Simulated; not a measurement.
**LiAuS2: a trial structure relaxed**

Aim: relax a trial structure of LiAuS2 and see where it ends.

Method: DFT PBE, scalar-relativistic, plane waves, PAW.

## Step 1: Starting point

The structure is tetragonal, space group P4/mmm (No. 123). Conventional cell: a = 3.834 Å, b = 3.834 Å, c = 5.216 Å, α = 90.00°, β = 90.00°, γ = 90.00°. Around Li (site symmetry 4/mmm) lie 6 S at 2.61 to 2.71 Å. S (site symmetry 4/mmm) has 2 Au at 2.61 Å and 4 Li at 2.71 Å as nearest neighbours. S (site symmetry 4/mmm) is surrounded by 2 Li at 2.61 Å and 4 Au at 2.71 Å. Au (site symmetry 4/mmm) has 6 S at 2.61 to 2.71 Å as nearest neighbours.

As a file:

```
Li S Au
1.0
     3.83447    0.00000    0.00000
     0.00000    3.83447    0.00000
     0.00000    0.00000    5.21596
Li S Au
1 2 1
Direct
  0.00000 0.00000 0.00000
  0.50000 0.50000 0.00000
  0.00000 0.00000 0.50000
  0.50000 0.50000 0.50000
```

A structure generator made this guess: species swapped into a database cell of LiBiS2 (P4/mmm, No. 123), with Au on the Bi sites. The dimensions are guesses.

## Step 2: A first look at the guess

The input, input.yaml:

```yaml
crystal:
  lattice:
    - [3.83447209, 0.0, 0.0]
    - [0.0, 3.83447209, 0.0]
    - [0.0, 0.0, 5.21596133]
  atoms:
    - { symbol: Li, position: [0.0, 0.0, 0.0] }
    - { symbol: S, position: [0.5, 0.5, 0.0] }
    - { symbol: S, position: [0.0, 0.0, 0.5] }
    - { symbol: Au, position: [0.5, 0.5, 0.5] }
basis:
  ecutwfc: 420
kpoints:
  mp_grid: { grid: [4, 4, 4] }
hamiltonian:
  xc: pbe
scf:
  occupations: { method: gaussian, width: 0.1 }
  lower_state_search: "off"
output:
  forces: true
  stress: true
  eigenvalues: true
```

Launch:

```bash
$ dft run input.yaml --threads 1 --pin off --max-ram 2048MiB --backend cpu --events-out ev --progress --plain --runs-dir out
```

Standard output (excerpt; [...] marks lines left out):

```text
Warning: RAYON_NUM_THREADS=1 ignored (pool sized by the plan → 1); use --threads N
[...]
Pseudopotentials: kind: paw
Pseudopotential: Li, paw, valence charge 3, recommended cutoff 420 eV (normal), Li.paw
Pseudopotential: S, paw, valence charge 6, recommended cutoff 420 eV (normal), S.paw
Pseudopotential: Au, paw, valence charge 19, recommended cutoff 420 eV (normal), Au.paw
Functional definition: PBE
[...]
Crystal: 4 atoms, lattice volume = 76.691 Å³
Basis set: ecut = 420 eV, 1513 PW (Γ), exchange–correlation on 54×54×72 points (8 copies of the dense FFT grid, shifted against one another)
Bands: 21, of which v1, the nominal top of the filled ones, is band 17 counted from 1 (16 counted from 0)
Symmetry: 16 space group operations
[...]
Entropy (-TS):   -0.015086 eV (-3.772 meV/atom)
Fermi energy:    6.856623 eV
[...]
--- Forces (eV/Å), atoms counted from 1 ---
  atom   1  Li    -0.00000000     0.00000000     0.00000000
  atom   2  S      0.00000000     0.00000000     0.00000000
  atom   3  S     -0.00000000     0.00000000     0.00000000
  atom   4  Au     0.00000000     0.00000000     0.00000000
[...]
--- Stress (GPa, compression-positive) ---
       -6.354888       0.000000       0.000000
        0.000000      -6.354888       0.000000
        0.000000       0.000000      -8.580199
  P = ⅓ Tr σ = -7.0967 GPa (-70.967 kbar)
--- Band table (eV; the first three rows and the last of 18) ---
  k-point 0: bands = ["-98.3134", "-49.8432", "-49.6855", "-49.6855", "-37.7297", "-5.8811", "-4.6085", "2.9024", "3.1127", "3.2837", "3.4389", "3.4389", "3.8249", "4.9443", "4.9443", "6.3546", "6.6487", "6.6487", "7.4390", "12.2947", "13.8948"]
[...]
```

Wall time 3.1 s (1 thread of Arm Neoverse N1, shared host); peak memory 0.36 GiB.

The probe gives pressure -7.1 GPa, largest force 0.00 eV/Å, gap on this mesh none (metal). A guess like this is first relaxed loosely on the coarse mesh.

## Step 3: Spin check on a coarse mesh

Changes to input.yaml since step 2:

```diff
@@ -9,3 +9,3 @@
     - { symbol: S, position: [0.0, 0.0, 0.5] }
-    - { symbol: Au, position: [0.5, 0.5, 0.5] }
+    - { symbol: Au, position: [0.5, 0.5, 0.5], spin: 1.0 }
 basis:
@@ -23 +23,4 @@
   eigenvalues: true
+  populations: true
+magnetization:
+  spin_polarized: true
```

Launch:

```bash
$ dft run input.yaml --threads 1 --pin off --max-ram 2048MiB --backend cpu --events-out ev --progress --plain --runs-dir out
```

Standard output (excerpt; [...] marks lines left out):

```text
[...]
SCF converged after 18 iterations
Magnetization: 0.0000 μB (17.0000 up, 17.0000 down)
Absolute magnetization: 0.0000 μB (∫|ρ↑−ρ↓|, with the PAW one-centre terms)
Spin contamination: 0.0000 ħ² per cell (⟨S²⟩ above its minimum at these occupations)
[...]
        0.000000      -6.354490       0.000000
        0.000000       0.000000      -8.580038
  P = ⅓ Tr σ = -7.0963 GPa (-70.963 kbar)
--- Band table (eV; the first three rows and the last of 36) ---
[... band rows left out ...]
[...]
--- Löwdin populations: 4 sites ---
  site symbol       q [e]    m [muB]
     0     Li      2.3955    -0.0000
     1      S      6.5893     0.0000
     2      S      6.5398     0.0000
     3     Au     18.2713     0.0000
  spilling = 0.006003 (of n_electrons = 34.000000)
```

Wall time 13 s (1 thread of Arm Neoverse N1, shared host); peak memory 0.38 GiB.

Per atom:

```
atom  Löwdin electrons
 Li1              2.40
  S2              6.59
  S3              6.54
 Au4             18.27
```

The Löwdin counts miss 0.20 of the 34 electrons, which the atomic orbitals do not span, so they are no charges.

The same cell is solved with trial moments on Au. The largest site moment that stays is 0.00 μB and the cell's total 0.00 μB. The workflow keeps spin only above 0.25 μB on a site, so the next run goes without spin.

## Step 4: A loose first relaxation

Changes to input.yaml since step 3:

```diff
@@ -9,3 +9,3 @@
     - { symbol: S, position: [0.0, 0.0, 0.5] }
-    - { symbol: Au, position: [0.5, 0.5, 0.5], spin: 1.0 }
+    - { symbol: Au, position: [0.5, 0.5, 0.5] }
 basis:
@@ -23,4 +23,6 @@
   eigenvalues: true
-  populations: true
-magnetization:
-  spin_polarized: true
+relax:
+  adjacent_minimum: "off"
+  f_tol: 0.04
+  max_steps: 70
+  cell: { stress_tol: 0.4 }
```

Launch:

```bash
$ dft run input.yaml --threads 1 --pin off --max-ram 2048MiB --backend cpu --events-out ev --progress --plain --runs-dir out
```

Standard output:

```text
Warning: RAYON_NUM_THREADS=1 ignored (pool sized by the plan → 1); use --threads N
Engine: dft, aarch64-unknown-linux-gnu
Pseudopotentials: kind: paw
Pseudopotential: Li, paw, valence charge 3, recommended cutoff 420 eV (normal), Li.paw
Pseudopotential: S, paw, valence charge 6, recommended cutoff 420 eV (normal), S.paw
Pseudopotential: Au, paw, valence charge 19, recommended cutoff 420 eV (normal), Au.paw
Functional definition: PBE
  parameter kappa = 0.804
  parameter beta = 0.06672455060314922
  exchange = pbe_x(kappa = kappa, mu = beta*pi^2/3)
  correlation = pbe_c(beta = beta)
Crystal: 4 atoms, lattice volume = 76.691 Å³
Basis set: ecut = 420 eV, 1513 PW (Γ), exchange–correlation on 54×54×72 points (8 copies of the dense FFT grid, shifted against one another)
Bands: 21, of which v1, the nominal top of the filled ones, is band 17 counted from 1 (16 counted from 0)
Symmetry: 16 space group operations
Space group: P4/mmm (ITA 123), of the structure as read, at distance tolerance 4.2e-5 Å
k-points: 18 of 64
Non-local potential: Li, projectors of the file, l = 0: 3, l = 1: 2, l = 2: 1
Non-local potential: S, projectors of the file, l = 0: 2, l = 1: 2, l = 2: 2
Non-local potential: Au, projectors of the file, l = 0: 3, l = 1: 2, l = 2: 2, l = 3: 1
PAW form: soft (Blöchl's): semilocal exchange-correlation on the pseudo side does not see the compensation charge
PAW one-centre angular grid: Li, 110 points (default); XC on 64 Gauss nodes
PAW one-centre angular grid: S, 110 points (default); XC on 64 Gauss nodes
PAW one-centre angular grid: Au, 590 points (default); XC on 64 Gauss nodes
Initial density: superposition of atomic densities (neutral atoms: chi_scale 0, normalization atom), corrected by the library's trained network
Initial wavefunctions: pseudopotential atomic-orbital guess
Functional: x = pbe(κ = 0.804, μ = 0.2195149727645171), c = pbe(β = 0.06672455060314922)
SCF iter   1: F=—  HF=-15159.251142 eV  |F-HF|=—  |Δ(HF+E_count)|=         —  Δρ=8.52e-3  dr2=1.17e-1  ethr=1.77e-3  ⟨swp⟩=5.1  Hψ=1636  notcnv=0
preconditioner: auto → Kerker (q_TF=auto, 2.382 Å⁻¹)  [metal: Δε(μ)=0.049 eV  Ē_g=8.858 eV  σ=0.100 eV  W_gap=0.26  n_scr=18 (ndim 8)  ℏωp=20.8 eV  f_vac=0.000  D(μ)=2.85/eV (n_scr^D=20)]
SCF iter   2: F=—  HF=-15159.239010 eV  |F-HF|=—  |Δ(HF+E_count)|=   1.21e-2  Δρ=4.90e-3  dr2=4.44e-2  ethr=3.45e-4  ⟨swp⟩=1.0  Hψ=522  notcnv=0
SCF iter   3: F=—  HF=-15159.231223 eV  |F-HF|=—  |Δ(HF+E_count)|=   7.79e-3  Δρ=1.14e-3  dr2=6.72e-4  ethr=1.31e-4  ⟨swp⟩=1.7  Hψ=426  notcnv=0
SCF iter   4: F=—  HF=-15159.231261 eV  |F-HF|=—  |Δ(HF+E_count)|=   3.75e-5  Δρ=4.86e-4  dr2=4.10e-4  ethr=1.98e-6  ⟨swp⟩=2.2  Hψ=608  notcnv=0
SCF iter   5: F=—  HF=-15159.231211 eV  |F-HF|=—  |Δ(HF+E_count)|=   4.96e-5  Δρ=9.98e-5  dr2=1.34e-5  ethr=1.21e-6  ⟨swp⟩=1.0  Hψ=377  notcnv=0
SCF iter   6: F=—  HF=-15159.231385 eV  |F-HF|=—  |Δ(HF+E_count)|=   1.74e-4  Δρ=3.34e-5  dr2=1.74e-6  ethr=3.94e-8  ⟨swp⟩=2.0  Hψ=612  notcnv=0
SCF iter   7: F=-15159.231385 eV  HF=-15159.231385 eV  |F-HF|=2.96e-8  |Δ(HF+E_count)|=   6.17e-8  Δρ=8.91e-6  dr2=9.12e-8  ethr=2.94e-10  ⟨swp⟩=3.8  Hψ=1514  notcnv=0
SCF 1 converged in 7 iterations: F = -15159.231385 eV  dr2 = 9.12e-8
relax step   1: F+E_penalty+E_count = -15159.23138545 eV  Δ(F+E_penalty+E_count) = +0.000e0 eV  max|allowed force component| = 1.049e-28 eV/Å  Δτ_max = 0.0000 Å  P = -7.097 GPa  Ω = 76.691 Å³  (7 SCF iters, dr2 threshold 1.00e-7 eV, accepted)
Crystal: 4 atoms, lattice volume = 66.093 Å³
Basis set: ecut = 420 eV, 1289 PW (Γ), exchange–correlation on 54×54×72 points (8 copies of the dense FFT grid, shifted against one another)
Initial density: handed on by an earlier stage of this run
Initial wavefunctions: those handed on with the density
iter 1 solved again at ethr=1.73e-3 eV; its pass at ethr=3.10e-3 eV (dr2=5.87e-1 eV) is discarded
SCF iter   1: F=—  HF=-15159.555187 eV  |F-HF|=—  |Δ(HF+E_count)|=         —  Δρ=1.82e-2  dr2=5.97e-1  ethr=1.73e-3  ⟨swp⟩=1.0  Hψ=2046  notcnv=0
preconditioner: auto → Kerker (q_TF=auto, 2.442 Å⁻¹)  [metal: Δε(μ)=0.097 eV  Ē_g=9.549 eV  σ=0.100 eV  W_gap=0.42  n_scr=18 (ndim 8)  ℏωp=22.4 eV  f_vac=0.000  D(μ)=1.78/eV (n_scr^D=14)]
SCF iter   2: F=—  HF=-15159.452228 eV  |F-HF|=—  |Δ(HF+E_count)|=   1.03e-1  Δρ=6.17e-3  dr2=7.42e-2  ethr=1.73e-3  ⟨swp⟩=2.1  Hψ=464  notcnv=0
preconditioner: auto → Resta (q_TF=auto, 2.442 Å⁻¹)  ε∞=6.4  [insulator: Δε(μ)=0.133 eV  Ē_g=9.602 eV  σ=0.100 eV  W_gap=0.65  n_scr=18 (ndim 8)  ℏωp=22.4 eV  f_vac=0.000  D(μ)=1.81/eV (n_scr^D=14)  ε∞_Penn≈6.4]
SCF iter   3: F=—  HF=-15159.435001 eV  |F-HF|=—  |Δ(HF+E_count)|=   1.72e-2  Δρ=3.44e-3  dr2=1.50e-2  ethr=2.18e-4  ⟨swp⟩=1.0  Hψ=522  notcnv=0  defer=1
SCF iter   4: F=—  HF=-15159.429877 eV  |F-HF|=—  |Δ(HF+E_count)|=   5.12e-3  Δρ=6.88e-4  dr2=7.00e-4  ethr=4.40e-5  ⟨swp⟩=2.6  Hψ=609  notcnv=0  defer=1
SCF iter   5: F=—  HF=-15159.429734 eV  |F-HF|=—  |Δ(HF+E_count)|=   1.43e-4  Δρ=2.19e-4  dr2=5.26e-5  ethr=2.06e-6  ⟨swp⟩=2.1  Hψ=560  notcnv=0  defer=1
SCF iter   6: F=—  HF=-15159.429901 eV  |F-HF|=—  |Δ(HF+E_count)|=   1.67e-4  Δρ=5.33e-5  dr2=2.20e-6  ethr=1.55e-7  ⟨swp⟩=2.8  Hψ=598  notcnv=0  defer=1
SCF iter   7: F=-15159.429901 eV  HF=-15159.429901 eV  |F-HF|=1.52e-8  |Δ(HF+E_count)|=   1.02e-8  Δρ=8.22e-6  dr2=4.97e-8  ethr=1.18e-9  ⟨swp⟩=5.8  Hψ=1690  notcnv=0
SCF 2 converged in 7 iterations: F = -15159.429901 eV  dr2 = 4.97e-8
relax step   2: F+E_penalty+E_count = -15159.42990099 eV  Δ(F+E_penalty+E_count) = -1.985e-1 eV  max|allowed force component| = 5.240e-28 eV/Å  Δτ_max = 0.0000 Å  P = +2.599 GPa  Ω = 66.093 Å³  energy of the carried Pulay correction = +1.142e-3 eV  (7 SCF iters, dr2 threshold 4.00e-7 eV, accepted)
Crystal: 4 atoms, lattice volume = 68.657 Å³
Basis set: ecut = 420 eV, 1337 PW (Γ), exchange–correlation on 54×54×72 points (8 copies of the dense FFT grid, shifted against one another)
iter 1 solved again at ethr=1.40e-4 eV; its pass at ethr=3.10e-3 eV (dr2=4.77e-2 eV) is discarded
SCF iter   1: F=—  HF=-15159.458056 eV  |F-HF|=—  |Δ(HF+E_count)|=         —  Δρ=4.96e-3  dr2=4.84e-2  ethr=1.40e-4  ⟨swp⟩=1.0  Hψ=2000  notcnv=0
preconditioner: auto → Resta (q_TF=auto, 2.427 Å⁻¹)  ε∞=6.4  [insulator: Δε(μ)=0.119 eV  Ē_g=9.423 eV  σ=0.100 eV  W_gap=0.50  n_scr=18 (ndim 8)  ℏωp=22.0 eV  f_vac=0.000  D(μ)=2.34/eV (n_scr^D=18)  ε∞_Penn≈6.4]
SCF iter   2: F=—  HF=-15159.451132 eV  |F-HF|=—  |Δ(HF+E_count)|=   6.92e-3  Δρ=2.12e-3  dr2=1.09e-2  ethr=1.40e-4  ⟨swp⟩=1.0  Hψ=378  notcnv=0
SCF iter   3: F=—  HF=-15159.448943 eV  |F-HF|=—  |Δ(HF+E_count)|=   2.19e-3  Δρ=5.60e-4  dr2=3.08e-4  ethr=3.21e-5  ⟨swp⟩=1.6  Hψ=463  notcnv=0
SCF iter   4: F=—  HF=-15159.449073 eV  |F-HF|=—  |Δ(HF+E_count)|=   1.30e-4  Δρ=1.09e-4  dr2=1.34e-5  ethr=9.06e-7  ⟨swp⟩=2.3  Hψ=565  notcnv=0
SCF iter   5: F=—  HF=-15159.449073 eV  |F-HF|=—  |Δ(HF+E_count)|=   2.96e-7  Δρ=2.88e-5  dr2=7.45e-7  ethr=3.96e-8  ⟨swp⟩=2.4  Hψ=592  notcnv=0
SCF iter   6: F=-15159.449073 eV  HF=-15159.449073 eV  |F-HF|=1.31e-8  |Δ(HF+E_count)|=   1.77e-8  Δρ=6.25e-6  dr2=2.83e-8  ethr=1.18e-9  ⟨swp⟩=5.1  Hψ=1621  notcnv=0
SCF 3 converged in 6 iterations: F = -15159.449073 eV  dr2 = 2.83e-8
relax step   3: F+E_penalty+E_count = -15159.44907301 eV  Δ(F+E_penalty+E_count) = -1.917e-2 eV  max|allowed force component| = 1.026e-29 eV/Å  Δτ_max = 0.0000 Å  P = -0.584 GPa  Ω = 68.657 Å³  energy of the carried Pulay correction = +8.551e-4 eV  (6 SCF iters, dr2 threshold 4.00e-7 eV, accepted)
Crystal: 4 atoms, lattice volume = 68.252 Å³
iter 1 solved again at ethr=3.60e-6 eV; its pass at ethr=3.10e-3 eV (dr2=1.22e-3 eV) is discarded
SCF iter   1: F=—  HF=-15159.450743 eV  |F-HF|=—  |Δ(HF+E_count)|=         —  Δρ=9.53e-4  dr2=1.48e-3  ethr=3.60e-6  ⟨swp⟩=2.1  Hψ=1920  notcnv=0
preconditioner: auto → Kerker (q_TF=auto, 2.429 Å⁻¹)  [metal: Δε(μ)=0.056 eV  Ē_g=9.466 eV  σ=0.100 eV  W_gap=0.30  n_scr=18 (ndim 8)  ℏωp=22.0 eV  f_vac=0.000  D(μ)=1.99/eV (n_scr^D=14)]
SCF iter   2: F=—  HF=-15159.450558 eV  |F-HF|=—  |Δ(HF+E_count)|=   1.85e-4  Δρ=4.65e-4  dr2=4.37e-4  ethr=3.60e-6  ⟨swp⟩=1.0  Hψ=378  notcnv=0
SCF iter   3: F=—  HF=-15159.450464 eV  |F-HF|=—  |Δ(HF+E_count)|=   9.40e-5  Δρ=1.26e-4  dr2=3.27e-5  ethr=1.28e-6  ⟨swp⟩=1.0  Hψ=378  notcnv=0
SCF iter   4: F=—  HF=-15159.450625 eV  |F-HF|=—  |Δ(HF+E_count)|=   1.61e-4  Δρ=5.20e-5  dr2=3.17e-6  ethr=9.60e-8  ⟨swp⟩=2.8  Hψ=617  notcnv=0
iter 5 did not close the SCF: its close was put off for the readings that it lacked (scf_convergence_deferred on its scf_iter line)
SCF iter   5: F=-15159.450624 eV  HF=-15159.450624 eV  |F-HF|=9.92e-8  |Δ(HF+E_count)|=   7.92e-7  Δρ=1.71e-5  dr2=3.22e-7  ethr=9.32e-9  ⟨swp⟩=3.0  Hψ=706  notcnv=0
SCF iter   6: F=-15159.450624 eV  HF=-15159.450624 eV  |F-HF|=9.69e-9  |Δ(HF+E_count)|=   2.66e-8  Δρ=4.49e-6  dr2=1.65e-8  ethr=9.47e-10  ⟨swp⟩=2.2  Hψ=1351  notcnv=0
SCF 4 converged in 6 iterations: F = -15159.450624 eV  dr2 = 1.65e-8
relax step   4: F+E_penalty+E_count = -15159.45062435 eV  Δ(F+E_penalty+E_count) = -1.551e-3 eV  max|allowed force component| = 4.881e-30 eV/Å  Δτ_max = 0.0000 Å  P = -0.092 GPa  Ω = 68.252 Å³  energy of the carried Pulay correction = +9.021e-4 eV  (6 SCF iters, dr2 threshold 4.00e-7 eV, accepted)
Basis set: ecut = 420 eV, 1337 PW (Γ), exchange–correlation on 50×50×72 points (8 copies of the dense FFT grid, shifted against one another)
Initial wavefunctions: pseudopotential atomic-orbital guess (no wavefunctions were taken with the density)
iter 1 solved again at ethr=1.25e-7 eV; its pass at ethr=3.10e-3 eV (dr2=4.25e-5 eV) is discarded
SCF iter   1: F=—  HF=-15159.449454 eV  |F-HF|=—  |Δ(HF+E_count)|=         —  Δρ=1.68e-4  dr2=3.02e-6  ethr=1.25e-7  ⟨swp⟩=3.0  Hψ=2659  notcnv=0
preconditioner: auto → Kerker (q_TF=auto, 2.429 Å⁻¹)  [metal: Δε(μ)=0.135 eV  Ē_g=9.425 eV  σ=0.100 eV  W_gap=0.47  n_scr=18 (ndim 8)  ℏωp=22.0 eV  f_vac=0.000  D(μ)=2.04/eV (n_scr^D=14)]
SCF iter   2: F=—  HF=-15159.449612 eV  |F-HF|=—  |Δ(HF+E_count)|=   1.58e-4  Δρ=8.62e-5  dr2=7.53e-7  ethr=8.87e-9  ⟨swp⟩=2.0  Hψ=678  notcnv=0
SCF iter   3: F=—  HF=-15159.449613 eV  |F-HF|=—  |Δ(HF+E_count)|=   8.99e-7  Δρ=1.01e-5  dr2=1.16e-8  ethr=2.21e-9  ⟨swp⟩=2.0  Hψ=631  notcnv=0
iter 4 did not close the SCF: its close was put off for the readings that it lacked (scf_convergence_deferred on its scf_iter line)
SCF iter   4: F=-15159.449613 eV  HF=-15159.449613 eV  |F-HF|=1.56e-10  |Δ(HF+E_count)|=   2.06e-8  Δρ=1.14e-6  dr2=6.68e-10  ethr=3.41e-11  ⟨swp⟩=2.1  Hψ=659  notcnv=0
iter 5 did not close the SCF: its close was put off for the readings that it lacked (scf_convergence_deferred on its scf_iter line)
SCF iter   5: F=-15159.449613 eV  HF=-15159.449613 eV  |F-HF|=3.64e-11  |Δ(HF+E_count)|=  2.91e-10  Δρ=3.10e-7  dr2=1.28e-10  ethr=1.97e-12  ⟨swp⟩=2.4  Hψ=696  notcnv=0
SCF iter   6: F=-15159.449613 eV  HF=-15159.449613 eV  |F-HF|=1.82e-11  |Δ(HF+E_count)|=  7.28e-12  Δρ=1.22e-7  dr2=2.52e-11  ethr=1.00e-12  ⟨swp⟩=2.0  Hψ=1058  notcnv=0
SCF 5 converged in 6 iterations: F = -15159.449613 eV  dr2 = 2.52e-11
relax step   5: F+E_penalty+E_count = -15159.44961281 eV  Δ(F+E_penalty+E_count) = +1.012e-3 eV  max|allowed force component| = 1.420e-29 eV/Å  Δτ_max = 0.0000 Å  P = -0.090 GPa  Ω = 68.252 Å³  stress off target by 3.52e-1 GPa  SCF on the basis re-selected at this cell (its energy is not comparable with the rows above)  (6 SCF iters)
basis re-selected at this cell: Δ(F+E_penalty+E_count) = +1.012e-3 eV, ΔP = +0.002 GPa vs the last step (what re-selecting the basis moved, of the pressure what is left beyond the Pulay correction that the steps carried, after the strain that the cell walked since its last selection, with what the two solves' SCF thresholds leave and, on support functions, any second-order correction that the steps lacked; it is no measure of the basis error at this ecutwfc). The dense FFT grid was sized anew with the basis: this SCF ran on 25×25×36 points, the steps before it on 27×27×36, so part of this shift can come from that change (see relax.cell in the input reference). This SCF's stress stands 3.52e-1 GPa from its target on what of the cell is left free (relax.cell.stress_tol is 4.00e-1 GPa) and its largest allowed force component is 1.42e-29 eV/Å (relax.f_tol is 4.00e-2 eV/Å): within both
SCF converged after 6 iterations
Free energy (F): -15159.449613 eV
Harris-Foulkes:  -15159.449613 eV  (|F-HF|=1.82e-11)
Internal energy: -15159.439422 eV  (E = F + TS)
E sigma→0 (E₀):  -15159.444517 eV
Entropy (-TS):   -0.010191 eV (-2.548 meV/atom)
Fermi energy:    8.573500 eV
--- Per-component energies (eV) ---
  E_band       = -466.631097
  E_kinetic    = 837.092078
  E_local      = -3248.407567  (includes V_loc(G=0)·N_el)
  E_nonlocal   = 98.132908
  E_hartree    = 1346.333947
  E_xc         = -432.063931
  E_vxc        = -462.789822  (∫ρ·V_xc dr)
  E_paw        = -10927.686859  (= ΣΔE_a)
  E_vpaw       = -383.328261  (= ΣTr[D̂ρ^β])
  E_aug_tail   = 0.001444  (compensation charges beyond the density's cutoff)
  E_ewald      = -2832.841441
  E_smearing   = -0.010191  (= −TS)
  E_closure    = 0.000000  (closes the sum)
  Σ components = -15159.449613   (vs F -15159.449613, Δ=0.00e0)
--- Forces (eV/Å), atoms counted from 1 ---
  atom   1  Li     0.00000000     0.00000000     0.00000000
  atom   2  S      0.00000000     0.00000000     0.00000000
  atom   3  S      0.00000000    -0.00000000     0.00000000
  atom   4  Au    -0.00000000    -0.00000000     0.00000000
  max |Σ_I F_I| component: 1.89e-29 eV/Å
--- Stress (GPa, compression-positive) ---
        0.041682       0.000000       0.000000
        0.000000       0.041682       0.000000
        0.000000       0.000000      -0.352076
  P = ⅓ Tr σ = -0.0896 GPa (-0.896 kbar)
--- Band table (eV; the first three rows and the last of 18) ---
  k-point 0: bands = ["-97.0423", "-48.6036", "-48.4051", "-48.4051", "-35.9145", "-4.9124", "-3.3602", "3.9878", "4.1417", "4.4896", "4.6529", "4.6529", "5.3085", "6.2420", "6.2420", "7.9042", "8.2612", "8.2612", "9.4500", "14.3854", "15.4235"]
  k-point 1: bands = ["-97.0423", "-48.6036", "-48.4051", "-48.4051", "-35.9145", "-4.7421", "-3.4205", "2.9180", "3.9945", "4.4818", "4.4818", "4.4911", "6.0332", "6.4689", "6.4689", "7.4984", "8.3262", "8.3262", "11.2445", "15.0438", "15.4882"]
  k-point 2: bands = ["-97.0423", "-48.6037", "-48.4051", "-48.4051", "-35.9144", "-4.5363", "-3.5080", "2.1653", "4.0011", "4.3437", "4.3437", "4.4926", "6.3013", "6.6591", "6.6591", "7.3391", "8.3991", "8.3991", "13.7327", "15.5722", "15.8120"]
  k-point 17: bands = ["-97.0423", "-48.6032", "-48.4090", "-48.4090", "-35.9130", "-3.7460", "-2.8443", "2.3557", "3.6439", "3.6439", "4.6473", "4.6473", "5.2978", "5.8706", "6.2274", "6.6694", "7.0145", "7.0145", "14.2709", "16.7311", "16.7980"]
--- Relaxed structure (4 steps of the walk, 4 accepted, 1 SCFs on fresh bases) ---
  F+E_penalty+E_count = -15159.44961281 eV   max|allowed force component| = 1.420e-29 eV/Å   (the final SCF, on the basis selected at the relaxed cell)
  cell:  # Å, volume = 68.2522 Å³
    - [3.7034308683091024, -2.1727390572325174e-35, 0.0]
    - [0.0, 3.7034308683091024, 0.0]
    - [0.0, 0.0, 4.97631838168722]
  atoms:
    - { symbol: Li, position: [-2.309660116305794e-33, -1.0103898893876622e-34, 0.0] }
    - { symbol: S, position: [0.5, 0.5, 0.0] }
    - { symbol: S, position: [-1.9068284981587136e-33, 3.01179509945359e-34, 0.5] }
    - { symbol: Au, position: [0.5, 0.5, 0.5] }
```

It took 17 s on 1 thread of Arm Neoverse N1, shared host; peak memory 0.38 GiB.

Step by step:

| step | energy from step 1 (eV/cell) | largest force component (eV/Å) | pressure (GPa) | volume (Å³) |
| --- | --- | --- | --- | --- |
| 1 | 0.0000 | 0.0000 | -7.10 | 76.69 |
| 2 | -0.1985 | 0.0000 | 2.60 | 66.09 |
| 3 | -0.2177 | 0.0000 | -0.58 | 68.66 |
| 4 | -0.2192 | 0.0000 | -0.09 | 68.25 |
| 5 | -0.2182 | 0.0000 | -0.09 | 68.25 |

Step 1 is the start. Step 5 repeats the geometry before it on a plane-wave basis chosen anew for that cell, so its energy need not be comparable with the rows above.

|  | before | after | change |
| --- | --- | --- | --- |
| a (Å) | 3.834 | 3.703 | -3.4 % |
| b (Å) | 3.834 | 3.703 | -3.4 % |
| c (Å) | 5.216 | 4.976 | -4.6 % |
| volume (Å³/atom) | 19.17 | 17.06 | -11.0 % |
| shortest distance (Å) | 2.608 | 2.488 | -4.6 % |
| space group (0.01 Å) | P4/mmm | P4/mmm | same |

The run keeps the 16 symmetry operations of the start, so it could not have lowered the symmetry.

(Part 1 of 2 ends here.)
